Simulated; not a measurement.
# Zr5Si4: a trial structure relaxed, part 2 of 2

Where does Zr5Si4 go from the start given, structure listed in a database for this formula (P4_12_12, No. 92)?

DFT PBE, scalar-relativistic, plane waves, PAW.

## 3. The relaxation

input.yaml

```yaml
crystal:
  lattice:
    - [7.14298076, 0.0, 0.0]
    - [0.0, 7.14298076, 0.0]
    - [0.0, 0.0, 13.04987001]
  atoms:
    - { symbol: Zr, position: [0.35464197, 0.50135746, 0.37661745] }
    - { symbol: Zr, position: [0.85464197, 0.99864254, 0.37338255] }
    - { symbol: Zr, position: [0.00135746, 0.14535803, 0.12661745] }
    - { symbol: Zr, position: [0.99864254, 0.85464197, 0.62661745] }
    - { symbol: Zr, position: [0.64535803, 0.49864254, 0.87661745] }
    - { symbol: Zr, position: [0.50135746, 0.35464197, 0.62338255] }
    - { symbol: Zr, position: [0.49864254, 0.64535803, 0.12338255] }
    - { symbol: Zr, position: [0.14535803, 0.00135746, 0.87338255] }
    - { symbol: Zr, position: [0.99888298, 0.64904114, 0.0355835] }
    - { symbol: Zr, position: [0.00111702, 0.35095886, 0.5355835] }
    - { symbol: Zr, position: [0.64904114, 0.99888298, 0.9644165] }
    - { symbol: Zr, position: [0.14904114, 0.50111702, 0.7855835] }
    - { symbol: Zr, position: [0.85095886, 0.49888298, 0.2855835] }
    - { symbol: Zr, position: [0.50111702, 0.14904114, 0.2144165] }
    - { symbol: Zr, position: [0.49888298, 0.85095886, 0.7144165] }
    - { symbol: Zr, position: [0.35095886, 0.00111702, 0.4644165] }
    - { symbol: Zr, position: [0.67554902, 0.67554902, 0.5] }
    - { symbol: Zr, position: [0.82445098, 0.17554902, 0.75] }
    - { symbol: Zr, position: [0.17554902, 0.82445098, 0.25] }
    - { symbol: Zr, position: [0.32445098, 0.32445098, 0.0] }
    - { symbol: Si, position: [0.05152916, 0.69951719, 0.4381884] }
    - { symbol: Si, position: [0.94847084, 0.30048281, 0.9381884] }
    - { symbol: Si, position: [0.69951719, 0.05152916, 0.5618116] }
    - { symbol: Si, position: [0.19951719, 0.44847084, 0.1881884] }
    - { symbol: Si, position: [0.80048281, 0.55152916, 0.6881884] }
    - { symbol: Si, position: [0.44847084, 0.19951719, 0.8118116] }
    - { symbol: Si, position: [0.55152916, 0.80048281, 0.3118116] }
    - { symbol: Si, position: [0.30048281, 0.94847084, 0.0618116] }
    - { symbol: Si, position: [0.85282317, 0.79445734, 0.82231958] }
    - { symbol: Si, position: [0.14717683, 0.20554266, 0.32231958] }
    - { symbol: Si, position: [0.79445734, 0.85282317, 0.17768042] }
    - { symbol: Si, position: [0.29445734, 0.64717683, 0.57231958] }
    - { symbol: Si, position: [0.70554266, 0.35282317, 0.07231958] }
    - { symbol: Si, position: [0.64717683, 0.29445734, 0.42768042] }
    - { symbol: Si, position: [0.35282317, 0.70554266, 0.92768042] }
    - { symbol: Si, position: [0.20554266, 0.14717683, 0.67768042] }
basis:
  ecutwfc: 420
kpoints:
  mp_grid: { grid: [6, 6, 4] }
hamiltonian:
  xc: pbe
scf:
  occupations: { method: gaussian, width: 0.1 }
output:
  forces: true
  stress: true
  eigenvalues: true
relax:
  adjacent_minimum: "off"
  f_tol: 0.01
  max_steps: 80
  cell: { stress_tol: 0.05 }
```

Command:

```sh
$ dft run input.yaml --threads 4 --pin off --max-ram 10240MiB --backend cpu --events-out ev --progress --plain --runs-dir out
```

The program printed:

```text
Warning: RAYON_NUM_THREADS=4 ignored (pool sized by the plan → 4); use --threads N
Engine: dft, aarch64-unknown-linux-gnu
Pseudopotentials: kind: paw
Pseudopotential: Zr, paw, valence charge 12, recommended cutoff 420 eV (normal), Zr.paw
Pseudopotential: Si, paw, valence charge 4, recommended cutoff 420 eV (normal), Si.paw
Functional definition: PBE
  parameter kappa = 0.804
  parameter beta = 0.06672455060314922
  exchange = pbe_x(kappa = kappa, mu = beta*pi^2/3)
  correlation = pbe_c(beta = beta)
Crystal: 36 atoms, lattice volume = 665.833 Å³
Basis set: ecut = 420 eV, 13015 PW (Γ), exchange–correlation on 96×96×180 points (8 copies of the dense FFT grid, shifted against one another)
Bands: 188, of which v1, the nominal top of the filled ones, is band 152 counted from 1 (151 counted from 0)
Symmetry: 8 space group operations
Space group: P41212 (ITA 92), of the structure as read, at distance tolerance 8.7e-5 Å
k-points: 30 of 144 (time reversal used)
Non-local potential: Zr, projectors of the file, l = 0: 3, l = 1: 2, l = 2: 2, l = 3: 2
Non-local potential: Si, projectors of the file, l = 0: 2, l = 1: 2, l = 2: 2
PAW form: soft (Blöchl's): semilocal exchange-correlation on the pseudo side does not see the compensation charge
PAW one-centre angular grid: Zr, 590 points (default); XC on 64 Gauss nodes
PAW one-centre angular grid: Si, 110 points (default); XC on 64 Gauss nodes
Initial density: superposition of atomic densities (neutral atoms: chi_scale 0, normalization atom), corrected by the library's trained network
Initial wavefunctions: pseudopotential atomic-orbital guess
Functional: x = pbe(κ = 0.804, μ = 0.2195149727645171), c = pbe(β = 0.06672455060314922)
SCF iter   1: F=—  HF=-93882.725813 eV  |F-HF|=—  |Δ(HF+E_count)|=         —  Δρ=3.00e-3  dr2=9.47e-2  ethr=1.77e-3  ⟨swp⟩=5.8  Hψ=23256  notcnv=0
preconditioner: auto → Kerker (q_TF=auto, 2.394 Å⁻¹)  [metal: Δε(μ)=0.020 eV  Ē_g=5.191 eV  σ=0.100 eV  W_gap=0.11  n_scr=148 (ndim 8)  ℏωp=17.3 eV  f_vac=0.000  D(μ)=18.96/eV (n_scr^D=132)]
SCF iter   2: F=—  HF=-93882.710820 eV  |F-HF|=—  |Δ(HF+E_count)|=   1.50e-2  Δρ=1.65e-3  dr2=1.97e-2  ethr=3.12e-5  ⟨swp⟩=2.0  Hψ=6972  notcnv=0
SCF iter   3: F=—  HF=-93882.708630 eV  |F-HF|=—  |Δ(HF+E_count)|=   2.19e-3  Δρ=5.53e-4  dr2=3.28e-3  ethr=6.48e-6  ⟨swp⟩=2.9  Hψ=9358  notcnv=0
SCF iter   4: F=—  HF=-93882.708166 eV  |F-HF|=—  |Δ(HF+E_count)|=   4.64e-4  Δρ=1.00e-4  dr2=9.21e-5  ethr=1.08e-6  ⟨swp⟩=2.0  Hψ=6524  notcnv=0
SCF iter   5: F=—  HF=-93882.709036 eV  |F-HF|=—  |Δ(HF+E_count)|=   8.70e-4  Δρ=2.18e-5  dr2=4.79e-6  ethr=3.03e-8  ⟨swp⟩=2.0  Hψ=6770  notcnv=0
SCF iter   6: F=—  HF=-93882.709035 eV  |F-HF|=—  |Δ(HF+E_count)|=   3.45e-7  Δρ=5.11e-6  dr2=3.38e-7  ethr=1.58e-9  ⟨swp⟩=2.0  Hψ=6936  notcnv=0
SCF iter   7: F=-93882.709035 eV  HF=-93882.709035 eV  |F-HF|=5.60e-8  |Δ(HF+E_count)|=   2.59e-8  Δρ=1.90e-6  dr2=6.75e-8  ethr=3.29e-11  ⟨swp⟩=10.1  Hψ=22348  notcnv=0
SCF 1 converged in 7 iterations: F = -93882.709035 eV  dr2 = 6.75e-8
relax step   1: F+E_penalty+E_count = -93882.70903540 eV  Δ(F+E_penalty+E_count) = +0.000e0 eV  max|allowed force component| = 6.117e-2 eV/Å  Δτ_max = 0.0000 Å  P = +0.455 GPa  Ω = 665.833 Å³  (7 SCF iters, dr2 threshold 1.00e-7 eV, accepted)
[... 12 lines left out ...]
relax step   2: F+E_penalty+E_count = -93882.70683658 eV  Δ(F+E_penalty+E_count) = +2.199e-3 eV  max|allowed force component| = 4.304e-2 eV/Å  Δτ_max = 0.0074 Å  P = -0.599 GPa  Ω = 670.909 Å³  energy of the carried Pulay correction = -7.988e-4 eV  (5 SCF iters, dr2 threshold 8.36e-7 eV, rejected (line search))
[... 13 lines left out ...]
relax step   3: F+E_penalty+E_count = -93882.71594812 eV  Δ(F+E_penalty+E_count) = -6.913e-3 eV  max|allowed force component| = 1.490e-2 eV/Å  Δτ_max = 0.0073 Å  P = -0.042 GPa  Ω = 668.265 Å³  energy of the carried Pulay correction = -3.834e-4 eV  (8 SCF iters, accepted)
[... 10 lines left out ...]
relax step   4: F+E_penalty+E_count = -93882.71631286 eV  Δ(F+E_penalty+E_count) = -3.647e-4 eV  max|allowed force component| = 4.421e-3 eV/Å  Δτ_max = 0.0042 Å  P = +0.001 GPa  Ω = 668.001 Å³  energy of the carried Pulay correction = -3.419e-4 eV  (6 SCF iters, dr2 threshold 1.39e-8 eV, accepted)
[... 8 lines left out ...]
relax step   5: F+E_penalty+E_count = -93882.71663830 eV  Δ(F+E_penalty+E_count) = -3.254e-4 eV  max|allowed force component| = 4.421e-3 eV/Å  Δτ_max = 0.0000 Å  P = +0.002 GPa  Ω = 668.001 Å³  stress off target by 3.27e-2 GPa  SCF on the basis re-selected at this cell (its energy is not comparable with the rows above)  (4 SCF iters)
basis re-selected at this cell: Δ(F+E_penalty+E_count) = -3.254e-4 eV, ΔP = +0.001 GPa vs the last step (what re-selecting the basis moved, of the pressure what is left beyond the Pulay correction that the steps carried, after the strain that the cell walked since its last selection, with what the two solves' SCF thresholds leave and, on support functions, any second-order correction that the steps lacked; it is no measure of the basis error at this ecutwfc). This SCF's stress stands 3.27e-2 GPa from its target on what of the cell is left free (relax.cell.stress_tol is 5.00e-2 GPa) and its largest allowed force component is 4.42e-3 eV/Å (relax.f_tol is 1.00e-2 eV/Å): within both
SCF converged after 4 iterations
Free energy (F): -93882.716638 eV
Harris-Foulkes:  -93882.716638 eV  (|F-HF|=2.91e-11)
Internal energy: -93882.619651 eV  (E = F + TS)
E sigma→0 (E₀):  -93882.668145 eV
Entropy (-TS):   -0.096987 eV (-2.694 meV/atom)
Fermi energy:    12.980949 eV
--- Per-component energies (eV) ---
  E_band       = -1641.742240
  E_kinetic    = 7344.422070
  E_local      = -13655.644960  (includes V_loc(G=0)·N_el)
  E_nonlocal   = 2002.762191
  E_hartree    = 4459.063752
  E_xc         = -4146.128464
  E_vxc        = -4607.161656  (∫ρ·V_xc dr)
  E_paw        = -67283.169860  (= ΣΔE_a)
  E_vpaw       = -1644.247909  (= ΣTr[D̂ρ^β])
  E_aug_tail   = 0.000590  (compensation charges beyond the density's cutoff)
  E_ewald      = -22603.924969
  E_smearing   = -0.096987  (= −TS)
  E_closure    = 0.000000  (closes the sum)
  Σ components = -93882.716638   (vs F -93882.716638, Δ=0.00e0)
--- Forces (eV/Å), atoms counted from 1 ---
  atom   1  Zr     0.00207075    -0.00442149    -0.00198021
  atom   2  Zr     0.00207075     0.00442149     0.00198021
  atom   3  Zr    -0.00442149    -0.00207075    -0.00198021
  atom   4  Zr     0.00442149     0.00207075    -0.00198021
  atom   5  Zr    -0.00207075     0.00442149    -0.00198021
  atom   6  Zr    -0.00442149     0.00207075     0.00198021
  atom   7  Zr     0.00442149    -0.00207075     0.00198021
  atom   8  Zr    -0.00207075    -0.00442149     0.00198021
  atom   9  Zr    -0.00291192    -0.00268660     0.00135711
  atom  10  Zr     0.00291192     0.00268660     0.00135711
  atom  11  Zr    -0.00268660    -0.00291192    -0.00135711
  atom  12  Zr    -0.00268660     0.00291192     0.00135711
  atom  13  Zr     0.00268660    -0.00291192     0.00135711
  atom  14  Zr     0.00291192    -0.00268660    -0.00135711
  atom  15  Zr    -0.00291192     0.00268660    -0.00135711
  atom  16  Zr     0.00268660     0.00291192    -0.00135711
  atom  17  Zr     0.00160342     0.00160342    -0.00000000
  atom  18  Zr    -0.00160342     0.00160342    -0.00000000
  atom  19  Zr     0.00160342    -0.00160342    -0.00000000
  atom  20  Zr    -0.00160342    -0.00160342     0.00000000
  atom  21  Si    -0.00072525     0.00332679    -0.00114282
  atom  22  Si     0.00072525    -0.00332679    -0.00114282
  atom  23  Si     0.00332679    -0.00072525     0.00114282
  atom  24  Si     0.00332679     0.00072525    -0.00114282
  atom  25  Si    -0.00332679    -0.00072525    -0.00114282
  atom  26  Si     0.00072525     0.00332679     0.00114282
  atom  27  Si    -0.00072525    -0.00332679     0.00114282
  atom  28  Si    -0.00332679     0.00072525     0.00114282
  atom  29  Si     0.00214684     0.00064402     0.00020635
  atom  30  Si    -0.00214684    -0.00064402     0.00020635
  atom  31  Si     0.00064402     0.00214684    -0.00020635
  atom  32  Si     0.00064402    -0.00214684     0.00020635
  atom  33  Si    -0.00064402     0.00214684     0.00020635
  atom  34  Si    -0.00214684     0.00064402    -0.00020635
  atom  35  Si     0.00214684    -0.00064402    -0.00020635
  atom  36  Si    -0.00064402    -0.00214684    -0.00020635
  max |Σ_I F_I| component: 1.21e-17 eV/Å
--- Stress (GPa, compression-positive) ---
       -0.013200      -0.000000      -0.000000
       -0.000000      -0.013200      -0.000000
       -0.000000      -0.000000       0.032696
  P = ⅓ Tr σ = 0.0021 GPa (0.021 kbar)
--- Band table (eV; the first three rows and the last of 30) ---
  k-point 0: bands = ["-35.8176", "-35.8121", "-35.8114", "-35.8114", "-35.8067", "-35.8067", "-35.8054", "-35.8010", "-35.1731", "-35.1608", "-35.1608", "-35.1594", "-35.1528", "-35.1528", "-35.1467", "-35.1466", "-34.9806", "-34.9728", "-34.9728", "-34.9661", "-13.9543", "-13.9322", "-13.9166", "-13.9166", "-13.9048", "-13.9008", "-13.9008", "-13.8941", "-13.8824", "-13.8807", "-13.8728", "-13.8693", "-13.8693", "-13.8566", "-13.8515", "-13.8515", "-13.8392", "-13.8292", "-13.8292", "-13.8163", "-13.8109", "-13.8109", "-13.7709", "-13.7531", "-13.5956", "-13.5230", "-13.5230", "-13.4530", "-13.4179", "-13.4158", "-13.4158", "-13.4126", "-13.3653", "-13.3122", "-13.3122", "-13.3076", "-13.3069", "-13.3063", "-13.3063", "-13.3014", "-13.3014", "-13.2917", "-13.2814", "-13.2814", "-13.2456", "-13.2456", "-13.2002", "-13.1828", "-13.0705", "-13.0671", "-13.0671", "-13.0578", "-12.9783", "-12.9711", "-12.9711", "-12.9528", "-12.9407", "-12.8894", "-12.8894", "-12.8609", "2.9759", "3.7280", "3.7280", "4.4220", "4.4387", "4.4805", "4.4805", "4.6321", "6.0696", "6.0696", "6.2523", "6.4396", "6.4498", "6.7152", "6.7152", "6.7556", "8.4529", "8.4529", "8.5572", "8.7575", "8.8326", "9.2002", "9.2002", "9.3008", "9.3028", "9.5277", "9.8362", "9.8362", "9.9034", "9.9276", "10.1657", "10.1935", "10.1935", "10.4731", "10.4810", "10.5075", "10.5075", "10.5641", "10.5641", "10.6160", "10.6160", "10.7143", "10.7377", "10.7998", "10.8782", "10.8782", "10.9683", "10.9976", "11.0019", "11.2778", "11.2778", "11.4566", "11.4566", "11.6844", "11.7539", "11.7807", "11.9138", "11.9138", "11.9661", "12.1173", "12.2618", "12.4611", "12.4611", "12.4972", "12.5358", "12.6216", "12.7333", "12.7333", "12.8864", "13.0844", "13.1206", "13.1206", "13.2844", "13.3830", "13.4391", "13.4391", "13.4757", "13.7947", "13.7947", "13.9760", "14.2283", "14.3197", "14.3763", "14.3763", "14.3939", "14.5319", "14.5319", "14.5859", "14.5859", "14.6154", "14.8295", "14.9374", "14.9687", "14.9687", "15.0118", "15.2550", "15.2550", "15.2644", "15.3022", "15.3920", "15.5156", "15.5502", "15.5846", "15.5846", "15.8725", "15.9246", "15.9418", "15.9418"]
[... 3 lines left out ...]
--- Relaxed structure (4 steps of the walk, 3 accepted, 1 SCFs on fresh bases) ---
  F+E_penalty+E_count = -93882.71663830 eV   max|allowed force component| = 4.421e-3 eV/Å   (the final SCF, on the basis selected at the relaxed cell)
  cell:  # Å, volume = 668.0010 Å³
    - [7.150459189743216, -7.877134388577774e-35, 0.0]
    - [-7.877134388577774e-35, 7.150459189743216, -3.1508537554311098e-34]
    - [0.0, -5.75645284656994e-34, 13.064994736934295]
  atoms:
    - { symbol: Zr, position: [0.3543218542367074, 0.5012108883116673, 0.37661889458922027] }
    - { symbol: Zr, position: [0.8543218542367074, 0.9987891116883327, 0.37338110541077985] }
    - { symbol: Zr, position: [0.0012108883116672155, 0.14567814576329252, 0.1266188945892202] }
    - { symbol: Zr, position: [0.9987891116883327, 0.8543218542367074, 0.6266188945892205] }
    - { symbol: Zr, position: [0.6456781457632926, 0.49878911168833284, 0.8766188945892205] }
    - { symbol: Zr, position: [0.5012108883116673, 0.3543218542367074, 0.6233811054107798] }
    - { symbol: Zr, position: [0.49878911168833284, 0.6456781457632926, 0.12338110541077982] }
    - { symbol: Zr, position: [0.14567814576329252, 0.0012108883116672155, 0.8733811054107798] }
    - { symbol: Zr, position: [0.9988860799536465, 0.6497215047694862, 0.03528388359488583] }
    - { symbol: Zr, position: [0.0011139200463533383, 0.35027849523051385, 0.5352838835948859] }
    - { symbol: Zr, position: [0.6497215047694862, 0.9988860799536465, 0.9647161164051143] }
    - { symbol: Zr, position: [0.14972150476948615, 0.5011139200463534, 0.785283883594886] }
    - { symbol: Zr, position: [0.8502784952305138, 0.49888607995364664, 0.2852838835948858] }
    - { symbol: Zr, position: [0.5011139200463534, 0.14972150476948615, 0.21471611640511423] }
    - { symbol: Zr, position: [0.49888607995364664, 0.8502784952305138, 0.7147161164051143] }
    - { symbol: Zr, position: [0.35027849523051385, 0.0011139200463533383, 0.46471611640511423] }
    - { symbol: Zr, position: [0.6752013937675212, 0.6752013937675212, 0.5] }
    - { symbol: Zr, position: [0.8247986062324787, 0.17520139376752134, 0.7500000000000001] }
    - { symbol: Zr, position: [0.17520139376752134, 0.8247986062324787, 0.25] }
    - { symbol: Zr, position: [0.32479860623247864, 0.32479860623247864, -1.4758230870586555e-35] }
    - { symbol: Si, position: [0.05027530706901171, 0.698984877884195, 0.43778360726781623] }
    - { symbol: Si, position: [0.9497246929309883, 0.30101512211580506, 0.9377836072678163] }
    - { symbol: Si, position: [0.698984877884195, 0.05027530706901171, 0.5622163927321839] }
    - { symbol: Si, position: [0.198984877884195, 0.44972469293098827, 0.1877836072678162] }
    - { symbol: Si, position: [0.801015122115805, 0.5502753070690116, 0.6877836072678163] }
    - { symbol: Si, position: [0.44972469293098827, 0.198984877884195, 0.8122163927321839] }
    - { symbol: Si, position: [0.5502753070690116, 0.801015122115805, 0.31221639273218393] }
    - { symbol: Si, position: [0.30101512211580506, 0.9497246929309883, 0.06221639273218384] }
    - { symbol: Si, position: [0.8529176078084574, 0.7949900125111957, 0.8225145034646524] }
    - { symbol: Si, position: [0.1470823921915427, 0.2050099874888043, 0.32251450346465227] }
    - { symbol: Si, position: [0.7949900125111957, 0.8529176078084574, 0.17748549653534781] }
    - { symbol: Si, position: [0.2949900125111957, 0.6470823921915427, 0.5725145034646524] }
    - { symbol: Si, position: [0.7050099874888043, 0.3529176078084574, 0.0725145034646522] }
    - { symbol: Si, position: [0.6470823921915427, 0.2949900125111957, 0.42748549653534784] }
    - { symbol: Si, position: [0.3529176078084574, 0.7050099874888043, 0.9274854965353478] }
    - { symbol: Si, position: [0.2050099874888043, 0.1470823921915427, 0.6774854965353478] }
```

It took 13 min on 4 threads of Arm Neoverse V1, shared host; peak memory 4.2 GiB.

Relaxation path:

| step | E - E(step 1) (eV/cell) | largest force component (eV/Å) | pressure (GPa) | volume (Å³) |
| --- | --- | --- | --- | --- |
| 1 | 0.0000 | 0.0612 | 0.45 | 665.83 |
| 2 | 0.0022 | 0.0430 | -0.60 | 670.91 |
| 3 | -0.0069 | 0.0149 | -0.04 | 668.26 |
| 4 | -0.0073 | 0.0044 | 0.00 | 668.00 |
| 5 | -0.0076 | 0.0044 | 0.00 | 668.00 |

Step 1 is the start. Step 5 repeats the geometry before it on a plane-wave basis chosen anew for that cell, so its energy need not be comparable with the rows above. Step 2 was tried and not accepted.

|  | before | after | change |
| --- | --- | --- | --- |
| a (Å) | 7.143 | 7.150 | +0.1 % |
| b (Å) | 7.143 | 7.150 | +0.1 % |
| c (Å) | 13.050 | 13.065 | +0.1 % |
| volume (Å³/atom) | 18.50 | 18.56 | +0.3 % |
| shortest distance (Å) | 2.493 | 2.510 | +0.7 % |
| space group (0.01 Å) | P4_12_12 | P4_12_12 | same |

The run keeps the 8 symmetry operations of the start, so it could not have lowered the symmetry.

## 4. Results

The summary covers parts 1 to 2. Changes of volume or cell count from the first structure of part 1.

Formation energies count from the elements, computed with the same settings in runs not shown here.

| quantity | value |
| --- | --- |
| cell | a = 7.150 Å, b = 7.150 Å, c = 13.065 Å, α = 90.00°, β = 90.00°, γ = 90.00° |
| space group | P4_12_12 (No. 92) |
| volume | 18.56 Å³/atom |
| gap on the mesh | none (metal) |
| formation energy from the elements | -0.917 eV/atom |

The space group stayed P4_12_12, and from the first guess the volume went from 18.50 to 18.56 Å³/atom. With -0.92 eV/atom it lies under the elements, which doesn't yet make it stable against other compounds of them.
